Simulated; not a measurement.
**TiSi4Mo: properties of a relaxed candidate**

The task, for TiSi4Mo: compute bands, density of states and charges, tighten the relaxation, test it by its phonons and see how the gap depends on the functional.

Computed with an electronic-structure code (DFT PBE, scalar-relativistic, plane waves, PAW, unless a step names another level, unless a step's input says otherwise).

2 further runs of the same task are left out: 1 that didn't finish, 1 set aside as unsound or not needed.

**1. The starting structure**

Symmetry: F222, No. 22, orthorhombic system. The conventional cell has a = 4.690 Å, b = 8.287 Å, c = 8.562 Å, α = 90.00°, β = 90.00°, γ = 90.00°. Ti (site symmetry 222) has 10 Si at 2.55 to 2.88 Å as nearest neighbours. Si (site symmetry 2) has 5 Si at 2.49 to 2.78 Å and 2 Ti at 2.55 Å and 3 Mo at 2.69 to 2.82 Å as nearest neighbours. Around Si (site symmetry 2) lie 5 Si at 2.49 to 2.84 Å and 2 Mo at 2.57 Å and 3 Ti at 2.67 to 2.88 Å. Mo (site symmetry 222) has 10 Si at 2.57 to 2.82 Å as nearest neighbours.

Structure file:

```cif
data_structure
_symmetry_space_group_name_H-M 'F222'
_symmetry_Int_Tables_number 22
_cell_length_a 4.6905
_cell_length_b 8.2866
_cell_length_c 8.5621
_cell_angle_alpha 90.000
_cell_angle_beta 90.000
_cell_angle_gamma 90.000
_cell_volume 332.79
loop_
_atom_site_label
_atom_site_type_symbol
_atom_site_symmetry_multiplicity
_atom_site_Wyckoff_symbol
_atom_site_fract_x
_atom_site_fract_y
_atom_site_fract_z
_atom_site_occupancy
Ti1 Ti 4 d 0.75000 0.75000 0.75000 1
Si1 Si 8 f 0.00000 0.84047 0.00000 1
Si2 Si 8 i 0.25000 0.59715 0.75000 1
Mo1 Mo 4 b 0.50000 0.00000 0.00000 1
```

It is the end of an earlier relaxation with the same method, from a generated guess; it is a trial structure. At a tolerance of 0.05 Å it has space group F222 (No. 22); it has 13.87 Å³/atom, an uncorrected energy of -0.51 eV/atom over the elements.

**2. Bands, states and charges**

Contents of input.yaml:

```yaml
crystal:
  lattice:
    - [0.0, 4.1433057864, 4.2810365695]
    - [2.3452328463, 0.0, 4.2810365695]
    - [2.3452328463, 4.1433057864, 0.0]
  atoms:
    - { symbol: Ti, position: [0.75, 0.75, 0.75] }
    - { symbol: Si, position: [0.8404706851, 0.1595293149, 0.8404706851] }
    - { symbol: Si, position: [0.1595293149, 0.8404706851, 0.1595293149] }
    - { symbol: Si, position: [0.0971518093, 0.4028481907, 0.0971518093] }
    - { symbol: Si, position: [0.4028481907, 0.0971518093, 0.4028481907] }
    - { symbol: Mo, position: [0.5, 0.5, 0.5] }
basis:
  ecutwfc: 420
kpoints:
  mp_grid: { grid: [10, 10, 10] }
  band_path:
    path:
      - [[0.0, 0.0, 0.0], [0.5, 0.0, 0.5], [1.0, 0.5, 0.5], [0.5, 0.5, 0.0], [0.0, 0.0, 0.0], [0.0, 0.40512371, 0.40512371]]
      - [[1.0, 0.59487629, 0.59487629], [1.0, 0.5, 0.5]]
      - [[0.5, 0.0, 0.5], [0.5, 0.24492908, 0.74492908]]
      - [[0.5, 0.75507092, 0.25507092], [0.5, 0.5, 0.0]]
    npoints: 14
hamiltonian:
  xc: pbe
scf:
  occupations: { method: gaussian, width: 0.1 }
  n_extra_bands: 15
output:
  forces: true
  stress: true
  eigenvalues: true
  populations: true
  dos: { projected: true, de: 0.02, nscf_kmesh: { grid: [12, 12, 12] } }
  bader: true
  write_density: true
  write_potential: true
  elf: true
  volumetric_format: npy
```

The run is started by

```
> dft run input.yaml --threads 1 --pin off --max-ram 2560MiB --backend cpu --events-out ev --progress --plain --runs-dir out
```

What it wrote:

```text
Warning: RAYON_NUM_THREADS=1 ignored (pool sized by the plan → 1); use --threads N
scf.n_extra_bands = 15 over 21 filled bands (N_el = 42.0): the run solves 36 bands
Engine: dft, x86_64-unknown-linux-gnu
Pseudopotentials: kind: paw
Pseudopotential: Ti, paw, valence charge 12, recommended cutoff 420 eV (normal), Ti.paw
Pseudopotential: Si, paw, valence charge 4, recommended cutoff 420 eV (normal), Si.paw
Pseudopotential: Mo, paw, valence charge 14, recommended cutoff 420 eV (normal), Mo.paw
Functional definition: PBE
  parameter kappa = 0.804
  parameter beta = 0.06672455060314922
  exchange = pbe_x(kappa = kappa, mu = beta*pi^2/3)
  correlation = pbe_c(beta = beta)
Crystal: 6 atoms, lattice volume = 83.198 Å³
Basis set: ecut = 420 eV, 1617 PW (Γ), exchange–correlation on 80×72×64 points (8 copies of the dense FFT grid, shifted against one another)
Bands: 36, of which v1, the nominal top of the filled ones, is band 21 counted from 1 (20 counted from 0)
Symmetry: 4 space group operations
Space group: F222 (ITA 22), of the structure as read, at distance tolerance 4.4e-5 Å
k-points: 171 of 1000 (time reversal used)
Non-local potential: Ti, projectors of the file, l = 0: 3, l = 1: 2, l = 2: 3, l = 3: 1
Non-local potential: Si, projectors of the file, l = 0: 2, l = 1: 2, l = 2: 2
Non-local potential: Mo, projectors of the file, l = 0: 3, l = 1: 2, l = 2: 2, l = 3: 1
PAW form: soft (Blöchl's): semilocal exchange-correlation on the pseudo side does not see the compensation charge
PAW one-centre angular grid: Ti, 590 points (default); XC on 64 Gauss nodes
PAW one-centre angular grid: Si, 110 points (default); XC on 64 Gauss nodes
PAW one-centre angular grid: Mo, 590 points (default); XC on 64 Gauss nodes
Initial density: superposition of atomic densities (neutral atoms: chi_scale 0, normalization atom), corrected by the library's trained network
Initial wavefunctions: pseudopotential atomic-orbital guess
Functional: x = pbe(κ = 0.804, μ = 0.2195149727645171), c = pbe(β = 0.06672455060314922)
SCF iter   1: F=—  HF=-10001.972190 eV  |F-HF|=—  |Δ(HF+E_count)|=         —  Δρ=7.30e-3  dr2=4.71e-2  ethr=1.77e-3  ⟨swp⟩=5.2  Hψ=26831  notcnv=0  defer=232
preconditioner: auto → Kerker (q_TF=auto, 2.435 Å⁻¹)  [metal: Δε(μ)=0.003 eV  Ē_g=8.947 eV  σ=0.100 eV  W_gap=0.02  n_scr=16 (ndim 8)  ℏωp=20.8 eV  f_vac=0.000  D(μ)=1.90/eV (n_scr^D=12)]
SCF iter   2: F=—  HF=-10001.969528 eV  |F-HF|=—  |Δ(HF+E_count)|=   2.66e-3  Δρ=3.95e-3  dr2=1.35e-2  ethr=1.12e-4  ⟨swp⟩=1.0  Hψ=7524  notcnv=0  defer=334
SCF iter   3: F=—  HF=-10001.968530 eV  |F-HF|=—  |Δ(HF+E_count)|=   9.98e-4  Δρ=4.27e-4  dr2=2.04e-4  ethr=3.21e-5  ⟨swp⟩=2.0  Hψ=5645  notcnv=0  defer=334
SCF iter   4: F=—  HF=-10001.968509 eV  |F-HF|=—  |Δ(HF+E_count)|=   2.14e-5  Δρ=8.18e-5  dr2=6.44e-6  ethr=4.85e-7  ⟨swp⟩=2.2  Hψ=6569  notcnv=0  defer=334
SCF iter   5: F=—  HF=-10001.968503 eV  |F-HF|=—  |Δ(HF+E_count)|=   6.02e-6  Δρ=1.70e-5  dr2=2.54e-7  ethr=1.53e-8  ⟨swp⟩=2.3  Hψ=7143  notcnv=0  defer=334
SCF iter   6: F=-10001.968503 eV  HF=-10001.968503 eV  |F-HF|=2.65e-9  |Δ(HF+E_count)|=   4.30e-8  Δρ=2.95e-6  dr2=7.67e-9  ethr=2.38e-10  ⟨swp⟩=12.1  Hψ=40492  notcnv=0
SCF 1 converged in 6 iterations: F = -10001.968503 eV  dr2 = 7.67e-9
NSCF: frozen V_eff on 116 k-points
NSCF: frozen V_eff on 280 k-points
SCF converged after 6 iterations
Free energy (F): -10001.968503 eV
Harris-Foulkes:  -10001.968503 eV  (|F-HF|=2.65e-9)
Internal energy: -10001.959072 eV  (E = F + TS)
E sigma→0 (E₀):  -10001.963788 eV
Entropy (-TS):   -0.009431 eV (-1.572 meV/atom)
Fermi energy:    14.335286 eV
--- Per-component energies (eV) ---
  E_band       = -165.298175
  E_kinetic    = 889.554581
  E_local      = -2179.434153  (includes V_loc(G=0)·N_el)
  E_nonlocal   = 251.350049
  E_hartree    = 873.467209
  E_xc         = -509.507507
  E_vxc        = -548.628403  (∫ρ·V_xc dr)
  E_paw        = -6299.957490  (= ΣΔE_a)
  E_vpaw       = -325.073790  (= ΣTr[D̂ρ^β])
  E_aug_tail   = 0.000190  (compensation charges beyond the density's cutoff)
  E_ewald      = -3027.431952
  E_smearing   = -0.009431  (= −TS)
  E_closure    = -0.000000  (closes the sum)
  Σ components = -10001.968503   (vs F -10001.968503, Δ=0.00e0)
--- Forces (eV/Å), atoms counted from 1 ---
  atom   1  Ti     0.00000000     0.00000000     0.00000000
  atom   2  Si    -0.00000000     0.00052196    -0.00000000
  atom   3  Si     0.00000000    -0.00052196    -0.00000000
  atom   4  Si     0.00000000     0.00200502    -0.00000000
  atom   5  Si    -0.00000000    -0.00200502     0.00000000
  atom   6  Mo     0.00000000     0.00000000     0.00000000
  max |Σ_I F_I| component: 4.86e-17 eV/Å
--- Stress (GPa, compression-positive) ---
        0.015730       0.000000       0.000000
        0.000000      -0.000782       0.000000
        0.000000       0.000000      -0.024632
  P = ⅓ Tr σ = -0.0032 GPa (-0.032 kbar)
--- Band table (eV; the first three rows and the last of 171) ---
  k-point 0: bands = ["-46.5660", "-42.2213", "-20.7543", "-20.7108", "-20.6913", "-18.5944", "-18.5943", "-18.4818", "1.0822", "6.7483", "7.8626", "8.1481", "8.1587", "9.7564", "9.8945", "10.9775", "11.3436", "11.4540", "11.7612", "12.4347", "12.5426", "15.4708", "17.0315", "17.0332", "17.1860", "17.2565", "17.5801", "17.6152", "17.8283", "18.0663", "18.1979", "18.4943", "18.8686", "20.3990", "20.8491", "24.2226"]
  k-point 1: bands = ["-46.5660", "-42.2213", "-20.7544", "-20.7109", "-20.6920", "-18.5948", "-18.5944", "-18.4822", "1.1934", "6.6457", "7.2872", "8.0337", "8.5509", "9.9025", "10.1160", "10.8191", "11.3662", "11.6190", "11.7412", "12.4123", "12.4628", "15.3637", "16.7740", "16.9022", "17.1498", "17.2726", "17.4220", "17.5952", "17.6951", "18.2557", "18.6927", "18.8761", "19.1856", "20.7103", "21.0624", "23.5731"]
  k-point 2: bands = ["-46.5660", "-42.2213", "-20.7548", "-20.7114", "-20.6937", "-18.5957", "-18.5946", "-18.4835", "1.5194", "6.3347", "6.5444", "7.9857", "8.7040", "9.8391", "10.4633", "10.7884", "11.5334", "11.6661", "12.0603", "12.3912", "12.5623", "15.0673", "16.3784", "16.5730", "16.7263", "16.8858", "17.4193", "17.8400", "17.9864", "18.7569", "19.3748", "19.7791", "19.9751", "21.0375", "21.3448", "22.7755"]
  k-point 170: bands = ["-46.5658", "-42.2212", "-20.7570", "-20.7094", "-20.6935", "-18.6020", "-18.5952", "-18.4815", "2.9428", "3.0771", "8.5472", "8.5526", "8.7529", "8.8107", "10.2294", "10.5514", "11.4633", "12.2296", "12.4666", "12.6821", "13.7673", "14.0941", "16.9305", "16.9596", "17.1578", "17.2204", "17.2737", "17.4335", "17.5348", "17.5461", "18.5673", "18.5755", "20.2801", "20.3540", "21.5600", "21.8859"]
--- Löwdin populations: 6 sites ---
  site symbol       q [e]
     0     Ti     11.6085
     1     Si      3.9815
     2     Si      3.9815
     3     Si      3.9707
     4     Si      3.9707
     5     Mo     14.0535
  spilling = 0.010325 (of n_electrons = 42.000000)
--- Bader charges: 6 sites ---
  site symbol  charge [e]  shift [e]
     0     Ti      1.1692     0.0058
     1     Si     -0.3431     0.0012
     2     Si     -0.3431     0.0012
     3     Si     -0.3236     0.0002
     4     Si     -0.3236     0.0002
     5     Mo      0.1642     0.0031
  estimated error of the sums over rays = 9.8e-4 e
```

It took 6.7 min on 1 thread of Intel Xeon at 2.50GHz (Skylake/Cascade Lake), shared host; peak memory 0.82 GiB.

By site:

| atom | Löwdin electrons | Bader charge (e) | Bader volume (Å³) |
| --- | --- | --- | --- |
| Ti1 | 11.61 | +1.17 | 9.8 |
| Si2 | 3.98 | -0.34 | 14.5 |
| Si3 | 3.98 | -0.34 | 14.5 |
| Si4 | 3.97 | -0.32 | 14.5 |
| Si5 | 3.97 | -0.32 | 14.5 |
| Mo6 | 14.05 | +0.16 | 15.4 |

The Löwdin counts miss 0.43 of the 42 electrons, which the atomic orbitals do not span, so they are no charges.

From bands.tsv, the levels nearest the Fermi level at the path's corners, in eV from the Fermi level:

```
point  band 18  band 19  band 20  band 21  band 22  band 23  band 24  band 25
    Γ    -2.88    -2.57    -1.90    -1.79     1.14     2.70     2.70     2.85
    Y    -2.96    -2.30    -1.83    -0.09     0.58     2.56     2.67     2.87
    T    -1.63    -1.37    -1.21    -0.63    -0.41     1.47     1.65     2.46
    Z    -2.11    -1.87    -1.65    -0.57    -0.24     2.60     2.62     2.82
    Γ    -2.88    -2.57    -1.90    -1.79     1.14     2.70     2.70     2.85
   Σ0    -1.24    -0.93    -0.86    -0.63    -0.22     0.94     1.81     2.30
   U0    -1.24    -0.93    -0.86    -0.63    -0.22     0.94     1.81     2.30
    T    -1.63    -1.37    -1.21    -0.63    -0.41     1.47     1.65     2.46
    Y    -2.96    -2.30    -1.83    -0.09     0.58     2.56     2.67     2.87
   C0    -2.65    -2.42    -2.07     0.32     0.61     1.41     1.65     1.98
   A0    -2.65    -2.42    -2.07     0.32     0.61     1.41     1.65     1.98
    Z    -2.11    -1.87    -1.65    -0.57    -0.24     2.60     2.62     2.82
```

States per cell in windows of 1 eV, from dos.tsv and pdos.tsv (zero at the Fermi level):

```
from  to  total  Ti 3d  Si 3s  Si 3p  Mo 4d
  -8  -7   1.20   0.07   0.51   0.42   0.14
  -7  -6   1.37   0.08   0.50   0.53   0.17
  -6  -5   1.99   0.10   0.27   1.18   0.29
  -5  -4   2.38   0.16   0.29   1.31   0.43
  -4  -3   3.36   0.26   0.27   1.68   0.99
  -3  -2   4.88   0.76   0.19   2.14   1.60
  -2  -1   3.67   1.06   0.12   1.21   1.13
  -1   0   1.77   0.61   0.06   0.41   0.60
   0   1   2.25   0.95   0.13   0.37   0.67
   1   2   3.48   1.16   0.35   0.96   0.80
   2   3   4.90   1.76   0.70   0.94   1.02
   3   4   4.73   1.18   0.61   1.38   0.60
   4   5   3.42   0.59   0.35   1.34   0.36
   5   6   3.22   0.36   0.21   1.47   0.24
```

A further 21 or so states lie below the table's range.

The maps below are laid out on this run's own conventional cell (a, b, c = 4.690, 8.287, 8.562 Å).

Density in a lattice plane of the grid's cell (edges 8.29 and 8.56 Å, at 0.000 of the third edge), which holds Si and Mo.

Ten even steps from '0' (0.05 e/Å³) to '9' (6.32 e/Å³):
```
000000000026862000000000
000000000001210000000000
000000000000000000000000
000000000000000000000000
000000000000000000000000
000000000000000000000000
000000000000000000000000
210000000000000000000001
862000000000000000000026
994000000000000000000049
862000000000000000000026
210000000000000000000001
000000000000000000000000
000000000000000000000000
000000000000000000000000
000000000000000000000000
000000000000000000000000
000000000001210000000000
000000000026862000000000
000000000049994000000000
```
Columns run along the first of these edges and rows up along the second, over one cell in 24 and 20 even steps from the bottom left corner. Atoms in the plane (fractional): Si at (0.34, 0.50), Si at (0.84, 0.00), Si at (0.16, 0.00), Si at (0.66, 0.50), Mo at (0.00, 0.50), Mo at (0.50, 0.00).

ELF in the same plane.

Ten even steps from ' ' (0.12) to '@' (0.76):
```
==++++----++%%%%--..**@@%%@@**..--%%%%++----++++
  ::**@@@@@@%%++--::::--==--::::--++%%@@@@@@**::
  ..++%%@@##--::--++==::..::==++--::--##@@%%++..
..--++##**--....==####******####==....--**##++--
++**####++..  ..++####**++**####++..  ..++####**
****####==....--**##++--..--++##**--....==####**
..::==++--::--##@@%%++..  ..++%%@@##--::--++==::
==--::::--++%%@@@@@@**::  ::**@@@@@@%%++--::::--
%%@@**..--%%%%++----++++==++++----++%%%%--..**@@
..##%%..--%%%%--**::==##**##==::**--%%%%--..%%##
%%@@**..--%%%%++----++++==++++----++%%%%--..**@@
==--::::--++%%@@@@@@**::  ::**@@@@@@%%++--::::--
..::==++--::--##@@%%++..  ..++%%@@##--::--++==::
****####==....--**##++--..--++##**--....==####**
++**####++..  ..++####**++**####++..  ..++####**
..--++##**--....==####******####==....--**##++--
  ..++%%@@##--::--++==::..::==++--::--##@@%%++..
  ::**@@@@@@%%++--::::--==--::::--++%%@@@@@@**::
==++++----++%%%%--..**@@%%@@**..--%%%%++----++++
**##==::**--%%%%--..%%##..##%%..--%%%%--**::==##
```
Columns run along the first of these edges and rows up along the second, over one cell in 24 and 20 even steps from the bottom left corner. Atoms in the plane (fractional): Si at (0.34, 0.50), Si at (0.84, 0.00), Si at (0.16, 0.00), Si at (0.66, 0.50), Mo at (0.00, 0.50), Mo at (0.50, 0.00).

Both are smooth fields of the valence electrons: close to the nuclei they are not physical.

Outside the cores ELF peaks at 0.79 beside Si, off the lines to its neighbours, 1.0 Å from Si; 0.77 on the Si–Mo line, 0.9 Å from Si; 0.71 on the Si–Si line, 1.0 Å from Si.

[end of part 1 of 3]
